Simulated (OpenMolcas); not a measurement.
# Ir⁵⁺ among point charges: CASSCF and CASPT2 levels and susceptibility, part 2 of 2

How does a field of 4 point charges split the states of Ir⁵⁺, and what χT follows?

OpenMolcas 26.06; ANO-RCC-VTZP, DKH2, active space 4 electrons in 5 orbitals (5d), orbitals: per spin and parity. Surroundings: 4 point charges of -2.5 e arranged as a tetrahedron (Td), 1.92 Å from the ion.

## (7) CASPT2: IPEA 0.25, imaginary shift 0.1 (closed shells correlated: 4f 5s 5p)

The input, a.inp:

```
>>> COPY JOB001 $Project.JobIph
&CASPT2
Multistate=5 1 2 3 4 5
NoMult
Frozen=23
IPEA=0.25
Imaginary=0.1
MaxIter=60
WThr=0.0 0.3 0.05
PrWF=0.5
NoMix
>>> COPY JOB002 $Project.JobIph
&CASPT2
Multistate=45 1 2 3 4 5 6 7 8 9 10 11 12 13 14 15 16 17 18 19 20 21 22
23 24 25 26 27 28 29 30 31 32 33 34 35 36 37 38 39 40 41 42 43 44 45
NoMult
Frozen=23
IPEA=0.25
Imaginary=0.1
MaxIter=60
WThr=0.0 0.3 0.05
PrWF=0.5
NoMix
>>> COPY JOB003 $Project.JobIph
&CASPT2
Multistate=50 1 2 3 4 5 6 7 8 9 10 11 12 13 14 15 16 17 18 19 20 21 22
23 24 25 26 27 28 29 30 31 32 33 34 35 36 37 38 39 40 41 42 43 44 45 46
47 48 49 50
NoMult
Frozen=23
IPEA=0.25
Imaginary=0.1
MaxIter=60
WThr=0.0 0.3 0.05
PrWF=0.5
NoMix
```

What it wrote:

```text
Orbital specifications:
      -----------------------

      Symmetry species                           1
                                                 a
      Frozen orbitals                           23
      Inactive orbitals                         11
      Active orbitals                            5
      Secondary orbitals                        45
      Deleted orbitals                           0
      Number of basis functions                 84
Type of calculation                        SS-CASPT2
      Fock operator                              state-specific
      IPEA shift                                 0.25
      Real shift                                 0.00
      Imaginary shift                            0.10
      The input orbitals will be transformed to quasi-canonical
Reference energy:      -17818.9822365658
      E2 (Non-variational):      -0.4637290571
      Shift correction:          -0.0000890215
      E2 (Variational):          -0.4638180786
      Total energy:          -17819.4460546444
      Residual norm:              0.0000000961
      Reference weight:           0.94453
      Contributions to the CASPT2 correlation energy
      Active & Virtual Only:         -0.0322125317
      One Inactive Excited:          -0.1685904702
      Two Inactive Excited:          -0.2629260552
Reference energy:      -17818.9822365658
      E2 (Non-variational):      -0.4637013900
      Shift correction:          -0.0000889556
      E2 (Variational):          -0.4637903456
      Total energy:          -17819.4460269115
      Residual norm:              0.0000000952
      Reference weight:           0.94454
      Contributions to the CASPT2 correlation energy
      Active & Virtual Only:         -0.0322053506
      One Inactive Excited:          -0.1685643290
      Two Inactive Excited:          -0.2629317105
::    CASPT2 Root  1     Total energy: -17819.44605464
::    CASPT2 Root  2     Total energy: -17819.44602691
::    CASPT2 Root  3     Total energy: -17819.44601443
::    CASPT2 Root  4     Total energy: -17819.42617082
::    CASPT2 Root  5     Total energy: -17819.42614407
Orbital specifications:
      -----------------------

      Symmetry species                           1
                                                 a
      Frozen orbitals                           23
      Inactive orbitals                         11
      Active orbitals                            5
      Secondary orbitals                        45
      Deleted orbitals                           0
      Number of basis functions                 84
Type of calculation                        SS-CASPT2
      Fock operator                              state-specific
      IPEA shift                                 0.25
      Real shift                                 0.00
      Imaginary shift                            0.10
      The input orbitals will be transformed to quasi-canonical
Reference energy:      -17818.9051663500
      E2 (Non-variational):      -0.4685905007
      Shift correction:          -0.0000999295
      E2 (Variational):          -0.4686904302
      Total energy:          -17819.3738567801
      Residual norm:              0.0000007738
      Reference weight:           0.94306
      Contributions to the CASPT2 correlation energy
      Active & Virtual Only:         -0.0392411897
      One Inactive Excited:          -0.1657168731
      Two Inactive Excited:          -0.2636324379
Reference energy:      -17818.9051663499
      E2 (Non-variational):      -0.4687434508
      Shift correction:          -0.0001006206
      E2 (Variational):          -0.4688440714
      Total energy:          -17819.3740104214
      Residual norm:              0.0000007964
      Reference weight:           0.94298
      Contributions to the CASPT2 correlation energy
      Active & Virtual Only:         -0.0393168621
      One Inactive Excited:          -0.1657657606
      Two Inactive Excited:          -0.2636608281
::    CASPT2 Root  1     Total energy: -17819.37385678
::    CASPT2 Root  2     Total energy: -17819.37401042
::    CASPT2 Root  3     Total energy: -17819.37370413
::    CASPT2 Root  4     Total energy: -17819.36794236
::    CASPT2 Root  5     Total energy: -17819.36775711
::    CASPT2 Root  6     Total energy: -17819.36822497
::    CASPT2 Root  7     Total energy: -17819.36251810
::    CASPT2 Root  8     Total energy: -17819.36196590
::    CASPT2 Root  9     Total energy: -17819.36191741
::    CASPT2 Root 10     Total energy: -17819.35438600
::    CASPT2 Root 11     Total energy: -17819.35468522
::    CASPT2 Root 12     Total energy: -17819.35453500
::    CASPT2 Root 13     Total energy: -17819.35454601
::    CASPT2 Root 14     Total energy: -17819.35456292
::    CASPT2 Root 15     Total energy: -17819.35416017
::    CASPT2 Root 16     Total energy: -17819.35411426
::    CASPT2 Root 17     Total energy: -17819.35444044
::    CASPT2 Root 18     Total energy: -17819.34390946
::    CASPT2 Root 19     Total energy: -17819.34401282
::    CASPT2 Root 20     Total energy: -17819.34399546
::    CASPT2 Root 21     Total energy: -17819.34052084
::    CASPT2 Root 22     Total energy: -17819.34053492
::    CASPT2 Root 23     Total energy: -17819.34054067
::    CASPT2 Root 24     Total energy: -17819.34201789
::    CASPT2 Root 25     Total energy: -17819.33815511
::    CASPT2 Root 26     Total energy: -17819.33828196
::    CASPT2 Root 27     Total energy: -17819.32989183
::    CASPT2 Root 28     Total energy: -17819.32292888
::    CASPT2 Root 29     Total energy: -17819.32279818
::    CASPT2 Root 30     Total energy: -17819.32290614
Orbital specifications:
      -----------------------

      Symmetry species                           1
                                                 a
      Frozen orbitals                           23
      Inactive orbitals                         11
      Active orbitals                            5
      Secondary orbitals                        45
      Deleted orbitals                           0
      Number of basis functions                 84
Type of calculation                        SS-CASPT2
      Fock operator                              state-specific
      IPEA shift                                 0.25
      Real shift                                 0.00
      Imaginary shift                            0.10
      The input orbitals will be transformed to quasi-canonical
Reference energy:      -17818.8779801835
      E2 (Non-variational):      -0.4672813616
      Shift correction:          -0.0000891120
      E2 (Variational):          -0.4673704736
      Total energy:          -17819.3453506570
      Residual norm:              0.0000003199
      Reference weight:           0.94434
      Contributions to the CASPT2 correlation energy
      Active & Virtual Only:         -0.0395479260
      One Inactive Excited:          -0.1642610373
      Two Inactive Excited:          -0.2634723983
Reference energy:      -17818.8644867811
      E2 (Non-variational):      -0.4722609108
      Shift correction:          -0.0000964575
      E2 (Variational):          -0.4723573683
      Total energy:          -17819.3368441494
      Residual norm:              0.0000005681
      Reference weight:           0.94254
      Contributions to the CASPT2 correlation energy
      Active & Virtual Only:         -0.0397645292
      One Inactive Excited:          -0.1701410671
      Two Inactive Excited:          -0.2623553145
::    CASPT2 Root  1     Total energy: -17819.34535066
::    CASPT2 Root  2     Total energy: -17819.33684415
::    CASPT2 Root  3     Total energy: -17819.33695103
::    CASPT2 Root  4     Total energy: -17819.33767448
::    CASPT2 Root  5     Total energy: -17819.32665450
::    CASPT2 Root  6     Total energy: -17819.32659073
::    CASPT2 Root  7     Total energy: -17819.32683258
::    CASPT2 Root  8     Total energy: -17819.31892733
::    CASPT2 Root  9     Total energy: -17819.31923675
::    CASPT2 Root 10     Total energy: -17819.31780310
::    CASPT2 Root 11     Total energy: -17819.31389494
::    CASPT2 Root 12     Total energy: -17819.31414679
::    CASPT2 Root 13     Total energy: -17819.31367596
::    CASPT2 Root 14     Total energy: -17819.31217714
::    CASPT2 Root 15     Total energy: -17819.31205314
::    CASPT2 Root 16     Total energy: -17819.31180790
::    CASPT2 Root 17     Total energy: -17819.31179349
::    CASPT2 Root 18     Total energy: -17819.30164452
::    CASPT2 Root 19     Total energy: -17819.30169008
::    CASPT2 Root 20     Total energy: -17819.29875933
::    CASPT2 Root 21     Total energy: -17819.29901196
::    CASPT2 Root 22     Total energy: -17819.29906265
::    CASPT2 Root 23     Total energy: -17819.30129400
::    CASPT2 Root 24     Total energy: -17819.30071137
::    CASPT2 Root 25     Total energy: -17819.30098215
::    CASPT2 Root 26     Total energy: -17819.28709888
::    CASPT2 Root 27     Total energy: -17819.28071426
::    CASPT2 Root 28     Total energy: -17819.28073353
::    CASPT2 Root 29     Total energy: -17819.27490577
::    CASPT2 Root 30     Total energy: -17819.26952087
```

Time for this run: 1.7 min (1 thread, shared host).

SS-CASPT2: lowest energy less the reference's lowest, -0.4638 hartree; reference weights 0.930 to 0.945.

Spin-free states, with their symmetry labels:

| state | degeneracy | E (cm-1) | free-ion L (%) |
| --- | --- | --- | --- |
| 5T2 | 3 | 0 | D (100) |
| 5E | 2 | 4362 | D (100) |
| 3T1 | 3 | 15841 | H (65) |
| 3T2 | 3 | 17132 | H (80) |
| 3T1 | 3 | 18414 | H (68) |
| 3T2 | 3 | 20078 | G (72) |
| 3E | 2 | 20081 | H (84) |
| 3T1 | 3 | 20146 | P (60) |
| 1A1 | 1 | 22097 | I (51) |
| 3T2 | 3 | 22399 | F (70) |
| 3A2 | 1 | 22828 | F (100) |
| 3T1 | 3 | 23155 | H (40) |
| 3E | 2 | 23662 | G (83) |
| 1T1 | 3 | 23895 | I (69) |
| 3A1 | 1 | 25490 | G (100) |
| 1T2 | 3 | 26192 | I (96) |
| 3T1 | 3 | 27029 | G (49) |
| 3T2 | 3 | 27163 | D (93) |
| 1E | 2 | 27862 | G (63) |
| 1A1 | 1 | 28143 | I (47) |
| 1T2 | 3 | 28998 | I (76) |
| 1A2 | 1 | 29378 | I (98) |
| 1T1 | 3 | 29442 | G (68) |
| 3E | 2 | 29600 | D (96) |

With spin-orbit coupling:

```json
{"E (cm-1)": "0", "Degeneracy": "1", "Label": "A1", "2S+1": "5"}
{"E (cm-1)": "5640", "Degeneracy": "3", "Label": "T1", "2S+1": "5"}
{"E (cm-1)": "9720", "Degeneracy": "3", "Label": "T2", "2S+1": "5"}
{"E (cm-1)": "10910", "Degeneracy": "2", "Label": "E", "2S+1": "5"}
{"E (cm-1)": "13020", "Degeneracy": "3", "Label": "T1", "2S+1": "5"}
{"E (cm-1)": "14090", "Degeneracy": "3", "Label": "T2", "2S+1": "5"}
{"E (cm-1)": "16210", "Degeneracy": "1", "Label": "A2", "2S+1": "5"}
{"E (cm-1)": "16700", "Degeneracy": "2", "Label": "E", "2S+1": "5"}
{"E (cm-1)": "16870", "Degeneracy": "3", "Label": "T2", "2S+1": "5"}
{"E (cm-1)": "16910", "Degeneracy": "1", "Label": "A1", "2S+1": "5"}
{"E (cm-1)": "16950", "Degeneracy": "3", "Label": "T1", "2S+1": "5"}
{"E (cm-1)": "21280", "Degeneracy": "1", "Label": "A1", "2S+1": "3"}
{"E (cm-1)": "24230", "Degeneracy": "2", "Label": "E", "2S+1": "3"}
{"E (cm-1)": "24290", "Degeneracy": "3", "Label": "T1", "2S+1": "3"}
{"E (cm-1)": "24890", "Degeneracy": "3", "Label": "T2", "2S+1": "3"}
{"E (cm-1)": "26170", "Degeneracy": "1", "Label": "A1", "2S+1": "3"}
{"E (cm-1)": "26610", "Degeneracy": "1", "Label": "A2", "2S+1": "3"}
{"E (cm-1)": "28180", "Degeneracy": "3", "Label": "T2", "2S+1": "3"}
{"E (cm-1)": "28510", "Degeneracy": "3", "Label": "T1", "2S+1": "3"}
{"E (cm-1)": "29450", "Degeneracy": "3", "Label": "T2", "2S+1": "3"}
{"E (cm-1)": "29530", "Degeneracy": "3", "Label": "T1", "2S+1": "3"}
{"E (cm-1)": "29640", "Degeneracy": "2", "Label": "E", "2S+1": "3"}
{"E (cm-1)": "31200", "Degeneracy": "3", "Label": "T2", "2S+1": "3"}
{"E (cm-1)": "31480", "Degeneracy": "3", "Label": "T1", "2S+1": "3"}
```

Powder χT (cm³ K/mol): 0.00 at 2 K, 0.00 at 5 K, 0.00 at 10 K, 0.00 at 20 K, 0.01 at 50 K, 0.02 at 100 K, 0.02 at 150 K, 0.03 at 200 K, 0.04 at 250 K, 0.05 at 300 K.

## (8) The methods side by side

A. CASSCF
B. SS-CASPT2, IPEA 0.25, imaginary shift 0.1 (closed shells correlated: 4f 5s 5p)

| method | ground state | first state of that spin (cm-1) | first gap with spin-orbit (cm-1) | χT at 300 K |
| --- | --- | --- | --- | --- |
| A | 5T2 | 5E 4194 | 5116.8 | 0.05 |
| B | 5T2 | 5E 4362 | 5635.3 | 0.05 |

## (9) Results

What follows sums up all 2 parts.

| quantity | value |
| --- | --- |
| method | SS-CASPT2, IPEA 0.25, imaginary shift 0.1 (closed shells correlated: 4f 5s 5p) |
| spin-free ground state | 5T2, 3-fold in its orbital part |
| first state of the same spin within the active space | 5E at 4360 cm⁻¹ |
| lowest level | 1-fold A1 |
| next level | 5635.3 cm⁻¹ |
| χT at 300 K | 0.05 cm³ K/mol |
| effective moment at 300 K | 0.60 μB |

Cost by method:

| method | time of its own steps | time with the reference |
| --- | --- | --- |
| A. CASSCF | 48 s | 48 s |
| B. SS-CASPT2, IPEA 0.25, imaginary shift 0.1, +4f 5s 5p | 1.7 min | 2.5 min |

Times are of one thread on a shared host.

**Reading.** The spin-free ground state (5T2) comes to 100 % from free-ion D terms and keeps the highest spin of the shell. χT at 300 K is 0.05, against 3.01 cm³ K/mol for the spin alone, so spin-orbit coupling lowers it. An active space of the d shell alone favours high spin; real ions in strong fields can be low spin. CASPT2 does not keep the components of a term degenerate, and the means are used. The field of point charges can differ much from that of real complexes. Point charges carry no covalency, so the field is a model and not that of real ligands.

Of two timed runs behind this, the shorter needed 48 s of wall time and the longer 1.7 min, on one thread (processor not recorded). Launch command: `OMP_NUM_THREADS=1 MOLCAS_MEM=1689 MOLCAS_PROJECT=a pymolcas a.inp > a.log`.
